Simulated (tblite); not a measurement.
## MoS2: one setting at a time in tblite

Simulated with tblite 0.8.0. This is a test of settings. The cell began as a database structure and was relaxed with r2SCAN+rVV10 in plane waves (unnamed code). All runs are without spin polarisation.

Space group P-6m2 (No. 187), hexagonal; conventional cell a = 3.171 Å, c = 6.810 Å, 19.77 Å³ an atom. Around Mo lie 6 S at 2.40 Å; around S lie 3 Mo at 2.40 Å.


```python
import json
from ase import Atoms
from ase.build import make_supercell
from ase.units import Bohr, GPa, Hartree
from tblite.interface import Calculator

atoms = Atoms(['Mo', 'S', 'S'],
              cell=[[3.17096011, 0.0, 0.0], [-1.58548005, 2.74613201, 0.0], [0.0, 0.0, 6.81003568]],
              scaled_positions=[[0.0, 0.0, 0.0], [0.333333333, 0.666666667, 0.228527409], [0.333333333, 0.666666667, 0.771472591]],
              pbc=True)
cluster = make_supercell(atoms, [[3, 0, 0], [0, 3, 0], [0, 0, 2]])
calc = Calculator('GFN2-xTB', cluster.numbers, cluster.positions / Bohr, lattice=cluster.cell[:] / Bohr, periodic=cluster.pbc)
calc.set('temperature', 0.02 / Hartree)
calc.set('max-iter', 150)
res = calc.singlepoint()
levels = res.get('orbital-energies') * Hartree
nv = round(res.get('orbital-occupations').sum() / 2)
cells = len(cluster) // len(atoms)
out = {'energy_per_cell': res.get('energy') * Hartree / cells, 'homo': levels[nv - 1], 'lumo': levels[nv],
       'stress': (-res.get('virial') * Hartree / cluster.get_volume() / GPa).tolist(), 'charges': res.get('charges')[:len(atoms)].tolist(), 'electrons': 2 * nv / cells}
json.dump(out, open('results.json', 'w'))
for key, value in out.items():
    print(key, value)
```

Command: `python run.py`. It took 6 s on 1 thread of Arm Neoverse V1, on a shared host, peak memory 0.12 GiB.

It converged with a gap of 1.83 eV and a pressure of 1.95 GPa (positive in compression). xTB was fitted to molecules, so gaps, charges and pressures of solids can be far off.

Each further run moved one setting: temperature (electronic temperature in eV); mixer-damping (damping of the charge mixer); max-iter (limit on cycles); cluster (size of the cluster in conventional cells). Changes are from the base run, which isn't itself converged in every setting; energies of another Hamiltonian, functional, basis or charge aren't compared, and those at a high electronic temperature are mostly its entropy term.

| setting | how it ended | gap change (eV) | energy change (meV/atom) | pressure change (GPa) | time (s) |
| --- | --- | --- | --- | --- | --- |
| temperature = 0.3 | converged | 0.00 | -10.3 | 0.57 | 6 |
| mixer-damping = 0.7 | converged | 0.00 | 0.0 | 0.00 | 6.2 |
| temperature = 0.001 | converged | 0.00 | 0.0 | 0.00 | 6 |
| max-iter = 5 (poor on purpose) | not converged | – | – | – | 5.3 |
| cluster = 1x1x1 (poor on purpose) | converged | -0.18 | 3275.9 | 28.82 | 1 |
| cluster = 4x4x3 | converged | -0.06 | 2.0 | 0.72 | 29 |

mixer-damping = 0.7 changes nothing that matters here. temperature = 0.001 changes nothing that matters here. With max-iter = 5 the cycle ended unconverged.

The end of the log, shortened, for max-iter = 5:

```
------------------------------------------------------------
  cycle        total energy    energy error   density error
------------------------------------------------------------
      1     -147.4447038965  -1.4799833E+02   4.3912937E-01
      2     -141.6713919132   5.7733120E+00   8.0603348E-01
      3     -157.1434021542  -1.5472010E+01   2.4959484E-01
      4     -157.0519073127   9.1494842E-02   2.3041576E-01
      5     -157.4556829659  -4.0377565E-01   7.5867213E-02
------------------------------------------------------------
 total:                                   4.656 sec
tblite.exceptions.TBLiteRuntimeError: SCF not converged in 5 cycles
```

The runs are scalar-relativistic, without spin-orbit coupling.
